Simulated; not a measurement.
# SiGeH₃+ (singlet): correlated methods under varied settings

What do other methods and options give for SiGeH₃+ (singlet) at this geometry, and how long do they take?

Program: an electronic-structure code, Gaussian basis. Level of theory: the settings change from run to run. These are calculated values, not measurements.

21 further runs of the same task are left out: 9 that didn't finish, 12 set aside as unsound or not needed.

### Step 1. The geometry

The geometry is a PBE0/def2-TZVP stationary point (not a proven minimum) of the parent state, kept for this charge and spin. No spin-orbit coupling is included. The filled d shell of Ge may be among the frozen orbitals whatever the setting's name suggests; the logs give the count.

5 atoms, charge 1, spin multiplicity 1.

Atoms are counted from 1 here; the program's logs count them from 0.

Bond lengths: Si1–Ge2 2.420 Å, Ge2–H3 1.550 Å, Ge2–H4 1.543 Å, Ge2–H5 1.543 Å. Angles: Si1–Ge2–H3 102.9°, Si1–Ge2–H4 116.0°, Si1–Ge2–H5 116.0°, H3–Ge2–H4 106.8°, H3–Ge2–H5 106.8°, H4–Ge2–H5 107.6°.

Coordinates:

```xyz
5
GeH3Si
Si    0.00631    0.00000    1.78152
Ge    0.00152    0.00000   -0.63869
H    -1.51045   -0.00002   -0.98133
H     0.61250    1.24492   -1.31533
H     0.61253   -1.24491   -1.31533
```

### Step 2. CASCI(8,6)/STO-3G

Input file in.yaml:

```yaml
crystal:
  periodic: [false, false, false]
  atoms:
    - {symbol: Si, position_ang: [0.006312, -0.000001, 1.781521]}
    - {symbol: Ge, position_ang: [0.001520, 0.000000, -0.638687]}
    - {symbol: H, position_ang: [-1.510450, -0.000015, -0.981329]}
    - {symbol: H, position_ang: [0.612502, 1.244920, -1.315333]}
    - {symbol: H, position_ang: [0.612528, -1.244907, -1.315334]}
basis:
  gaussian: {orbitals: STO-3G}
total_charge: 1
hamiltonian: {pseudopotentials: {relativity: none}}
correlation: {active_space: {window: {electrons: 8, orbitals: 6}, fixed_orbitals: true}}
```

Launch:

```console
$ dft run in.yaml --threads 1 --pin off --events-out ev --progress --plain --max-ram 2393MiB
```

Log:

```text
Functional definition: HF
  name "HF"
  cite "Fock, Z. Phys. 61, 126 (1930) doi:10.1007/BF01340294"
  parent pbe
  exchange = exact_x
  correlation = 0
314 factors; integrals over basis functions are off by at most 2.8e-5 eV
mean field evaluation 1: about -63642.3199 eV, gradient 1.5e1 eV
mean field evaluation 2: about -63642.3202 eV, gradient 1.5e1 eV
mean field evaluation 4: about -63643.8517 eV, gradient 8.1e-1 eV
mean field evaluation 8: about -63643.8586 eV, gradient 5.9e-7 eV
mean field -63643.85864474 eV, -2338.8686658376 hartree, gradient 1.4e-6 eV, S^2 0.000000; 0 other end points of the search recorded, 0 dependent functions left out
reference -63643.85864474 eV, -2338.8686658376 hartree; 24, 24 occupied and 6, 6 virtual orbitals, 314 factors
state -63644.23593368 eV, -2338.8825309504 hartree
Total energy: -63644.23593368 eV, -2338.8825309504 hartree
```

It took 0.33 s on 1 thread of Intel Xeon Platinum 8259CL at 2.50GHz, shared host.

From the report: 113 determinants; active occupations 2.00, 2.00, 2.00, 1.94, 0.03, 0.03.

### Step 3. CISD/def2-mTZVP

Changes to in.yaml since step 2:

```diff
@@ -9,5 +9,5 @@
 basis:
-  gaussian: {orbitals: STO-3G}
+  gaussian: {orbitals: def2-mTZVP}
 total_charge: 1
-hamiltonian: {pseudopotentials: {relativity: none}}
-correlation: {active_space: {window: {electrons: 8, orbitals: 6}, fixed_orbitals: true}}
+correlation: {active_space: {ras: {orbitals: [5, 0, 43], electrons: 10, max_holes: 2, max_particles: 2}, fixed_orbitals: true}}
+accuracy: high
```

The command is unchanged.

Log:

```text
Functional definition: HF
  name "HF"
  cite "Fock, Z. Phys. 61, 126 (1930) doi:10.1007/BF01340294"
  parent pbe
  exchange = exact_x
  correlation = 0
1213 factors; integrals over basis functions are off by at most 4.6e-9 eV
mean field evaluation 1: about -64371.6405 eV, gradient 1.6e1 eV
mean field evaluation 2: about -64371.8459 eV, gradient 1.7e1 eV
mean field evaluation 4: about -64373.5274 eV, gradient 3.4e0 eV
mean field evaluation 8: about -64373.5790 eV, gradient 2.0e-1 eV
mean field evaluation 16: about -64373.5794 eV, gradient 2.0e-8 eV
mean field -64373.57944532 eV, -2365.6854106362 hartree, gradient 2.2e-8 eV, S^2 0.000000; 0 other end points of the search recorded, 0 dependent functions left out
reference -64373.57944532 eV, -2365.6854106362 hartree; 24, 24 occupied and 43, 43 virtual orbitals, 1213 factors
state -64377.95453461 eV, -2365.8461922020 hartree
Total energy: -64377.95453461 eV, -2365.8461922020 hartree
```

Wall time 4.7 s (1 thread of Intel Xeon Platinum 8259CL at 2.50GHz, shared host).

From the report: 33,598 determinants.

### Step 4. CCSD(T) on RHF/cc-pVDZ

Changes to in.yaml since step 3:

```diff
@@ -9,5 +9,6 @@
 basis:
-  gaussian: {orbitals: def2-mTZVP}
+  gaussian: {orbitals: cc-pVDZ}
 total_charge: 1
-correlation: {active_space: {ras: {orbitals: [5, 0, 43], electrons: 10, max_holes: 2, max_particles: 2}, fixed_orbitals: true}}
+magnetization: {spin_polarized: false}
+correlation: {method: ccsd_t, electrons: outside_noble_gas}
 accuracy: high
```

The command is unchanged.

Log, shortened:

```text
Functional definition: HF
  name "HF"
  cite "Fock, Z. Phys. 61, 126 (1930) doi:10.1007/BF01340294"
  parent pbe
[...]
1306 factors; integrals over basis functions are off by at most 4.7e-9 eV
[...]
mean field -64372.94460361 eV, -2365.6620806336 hartree, gradient 1.2e-8 eV, S^2 0.000000; 0 other end points of the search recorded, 0 dependent functions left out; unrestricted orbitals would lower it
19 core orbitals not correlated: weight in the atoms' cores, before any rotation towards them, 0.999 or more for the frozen orbitals, at most 0.000 for the correlated occupied ones
reference -64372.94460361 eV, -2365.6620806336 hartree; 5, 5 occupied and 36, 36 virtual orbitals, 1306 factors
second order -4.12798518 eV of doubles, -0.00000000 eV of singles
cycle   1  -4.95041492 eV  change   -8.2e-1 eV  update   8.6e-2
[...]
cycle  29  -5.34705527 eV  change  -7.0e-10 eV  update  4.3e-10
perturbative correction -0.14151589 eV, -0.0052006131 hartree
Total energy: -64378.43317477 eV, -2365.8637819033 hartree
```

Run time: 5.5 s. Hardware: 1 thread of Intel Xeon Platinum 8259CL at 2.50GHz, shared host.

From the report: correlation -5.4886 eV; T1 0.020; largest double amplitude 0.07.

### Step 5. CCSD on RHF/cc-pVDZ

Changes to in.yaml since step 4:

```diff
@@ -12,3 +12,3 @@
 magnetization: {spin_polarized: false}
-correlation: {method: ccsd_t, electrons: outside_noble_gas}
+correlation: {method: ccsd, electrons: valence}
 accuracy: high
```

Same command.

Log, shortened:

```text
Functional definition: HF
  name "HF"
  cite "Fock, Z. Phys. 61, 126 (1930) doi:10.1007/BF01340294"
  parent pbe
[...]
1306 factors; integrals over basis functions are off by at most 4.7e-9 eV
[...]
mean field -64372.94460361 eV, -2365.6620806336 hartree, gradient 1.2e-8 eV, S^2 0.000000; 0 other end points of the search recorded, 0 dependent functions left out; unrestricted orbitals would lower it
14 core orbitals not correlated: weight in the atoms' cores, before any rotation towards them, 1.000 or more for the frozen orbitals, at most 0.000 for the correlated occupied ones
reference -64372.94460361 eV, -2365.6620806336 hartree; 10, 10 occupied and 36, 36 virtual orbitals, 1306 factors
second order -4.71509673 eV of doubles, -0.00000000 eV of singles
cycle   1  -5.49433623 eV  change   -7.8e-1 eV  update   8.9e-2
[...]
cycle  25  -5.91163386 eV  change   5.3e-10 eV  update   1.1e-9
Total energy: -64378.85623747 eV, -2365.8793291709 hartree
```

It took 6 s on 1 thread of Intel Xeon Platinum 8259CL at 2.50GHz, shared host.

From the report: correlation -5.9116 eV; T1 0.015; largest double amplitude 0.07.

### Step 6. BCCD/cc-pVDZ

Changes to in.yaml since step 5:

```diff
@@ -12,3 +12,5 @@
 magnetization: {spin_polarized: false}
-correlation: {method: ccsd, electrons: valence}
+hamiltonian: {xc: {name: PBE}}
+correlation: {method: bccd, electrons: outside_noble_gas}
 accuracy: high
+output: {forces: true}
```

Launched as before.

Log, shortened:

```text
Functional definition: PBE
  name "PBE"
  cite "Perdew, Burke & Ernzerhof, Phys. Rev. Lett. 77, 3865 (1996) doi:10.1103/PhysRevLett.77.3865"
  parent pbe
[...]
1306 factors; integrals over basis functions are off by at most 4.7e-9 eV
[...]
mean field -64420.60809920 eV, -2367.4136817892 hartree, gradient 8.7e-8 eV, S^2 0.000000; 1 other end points of the search recorded, 0 dependent functions left out
19 core orbitals not correlated: weight in the atoms' cores, before any rotation towards them, 0.999 or more for the frozen orbitals, at most 0.000 for the correlated occupied ones
reference -64371.93140835 eV, -2365.6248463948 hartree; 5, 5 occupied and 36, 36 virtual orbitals, 1306 factors
second order -4.59722035 eV of doubles, -0.47949080 eV of singles
cycle   1  -5.65724546 eV  change   -5.9e-1 eV  update   9.4e-2
[...]
cycle  27  -6.01115132 eV  change  -2.3e-10 eV  update  7.8e-10
[...]
Total energy: -64377.94255967 eV, -2365.8457521312 hartree
Atom 0 at     0.006312    -0.000001     1.781521 Å, force     0.062501     0.000000     0.424556 eV/Å
Atom 1 at     0.001520     0.000000    -0.638687 Å, force    -0.171767    -0.000001    -1.469535 eV/Å
Atom 2 at    -1.510450    -0.000015    -0.981329 Å, force    -0.083664    -0.000001     0.278442 eV/Å
Atom 3 at     0.612502     1.244920    -1.315333 Å, force     0.096464     0.116588     0.383268 eV/Å
Atom 4 at     0.612528    -1.244907    -1.315334 Å, force     0.096466    -0.116586     0.383268 eV/Å
Dipole moment:     0.052811     0.000000     1.061762 e Å
```

It took 26 s on 1 thread of Intel Xeon Platinum 8259CL at 2.50GHz, shared host; peak memory 0.26 GiB.

From the report: correlation -6.0112 eV; largest double amplitude 0.07.

### Step 7. CCSDT on RHF/def2-SVP

Changes to in.yaml since step 6:

```diff
@@ -9,8 +9,6 @@
 basis:
-  gaussian: {orbitals: cc-pVDZ}
+  gaussian: {orbitals: def2-SVP}
 total_charge: 1
 magnetization: {spin_polarized: false}
-hamiltonian: {xc: {name: PBE}}
-correlation: {method: bccd, electrons: outside_noble_gas}
-accuracy: high
+correlation: {method: ccsdt, electrons: outside_noble_gas}
 output: {forces: true}
```

The command is unchanged.

Log, shortened:

```text
Functional definition: HF
  name "HF"
  cite "Fock, Z. Phys. 61, 126 (1930) doi:10.1007/BF01340294"
  parent pbe
[...]
1082 factors; integrals over basis functions are off by at most 1.9e-7 eV
[...]
mean field -64364.03768841 eV, -2365.3347575372 hartree, gradient 1.0e-6 eV, S^2 0.000000; 0 other end points of the search recorded, 0 dependent functions left out; unrestricted orbitals would lower it
19 core orbitals not correlated: weight in the atoms' cores, before any rotation towards them, 1.000 or more for the frozen orbitals, at most 0.000 for the correlated occupied ones
reference -64364.03768841 eV, -2365.3347575372 hartree; 5, 5 occupied and 41, 41 virtual orbitals, 1082 factors
second order -4.15713641 eV of doubles, -0.00000000 eV of singles
cycle   1  -4.96202125 eV  change   -8.0e-1 eV  update   9.1e-2
[...]
cycle  19  -5.53141077 eV  change    3.2e-7 eV  update   3.3e-7
[...]
Total energy: -64369.56909918 eV, -2365.5380331337 hartree
Atom 0 at     0.006312    -0.000001     1.781521 Å, force     0.059620     0.000001     0.254457 eV/Å
Atom 1 at     0.001520     0.000000    -0.638687 Å, force    -0.152934    -0.000001    -1.247432 eV/Å
Atom 2 at    -1.510450    -0.000015    -0.981329 Å, force    -0.069789    -0.000001     0.259109 eV/Å
Atom 3 at     0.612502     1.244920    -1.315333 Å, force     0.081550     0.097059     0.366933 eV/Å
Atom 4 at     0.612528    -1.244907    -1.315334 Å, force     0.081552    -0.097058     0.366933 eV/Å
Dipole moment:     0.050764     0.000000     1.030712 e Å
```

Run time: 67 s. Hardware: 1 thread of Intel Xeon Platinum 8259CL at 2.50GHz, shared host; peak memory 0.39 GiB.

From the report: correlation -5.5314 eV; T1 0.022; largest double amplitude 0.07.

### Step 8. The runs in one table

Where basis and cores are those of an earlier RCCSDT(Q)/cc-pVDZ run (-64378.4748 eV), and the state is the same kind, the miss against it is given.

```tsv
level	correlated	functions	energy (eV)	from RCCSDT(Q) (meV)	time
CASCI(8,6)/STO-3G		30	-63644.2359		0.33 s
CISD/def2-mTZVP	outside noble gas	67	-64377.9545		4.7 s
CCSD(T) on RHF/cc-pVDZ	outside noble gas	60	-64378.4332	41.6	5.5 s
CCSD on RHF/cc-pVDZ	valence	60	-64378.8562		6 s
BCCD/cc-pVDZ (on PBE orbitals)	outside noble gas	60	-64377.9426	532.2	26 s
CCSDT on RHF/def2-SVP	outside noble gas	65	-64369.5691		67 s
```

### Step 9. Results

| quantity | value |
| --- | --- |
| runs | 6 |
| quickest | CASCI(8,6)/STO-3G, 0.33 s |
| slowest | CCSDT on RHF/def2-SVP, 67 s |

Total energies in different bases, with other cores or another treatment of relativity can't be set against each other. CCSDT on RHF/def2-SVP took 203 times as long as CASCI(8,6)/STO-3G; the jobs differ in more than the method. Among the correlated runs with a miss given, it spans +42 to +532 meV. Cores frozen from Kohn-Sham orbitals shift the total energy.
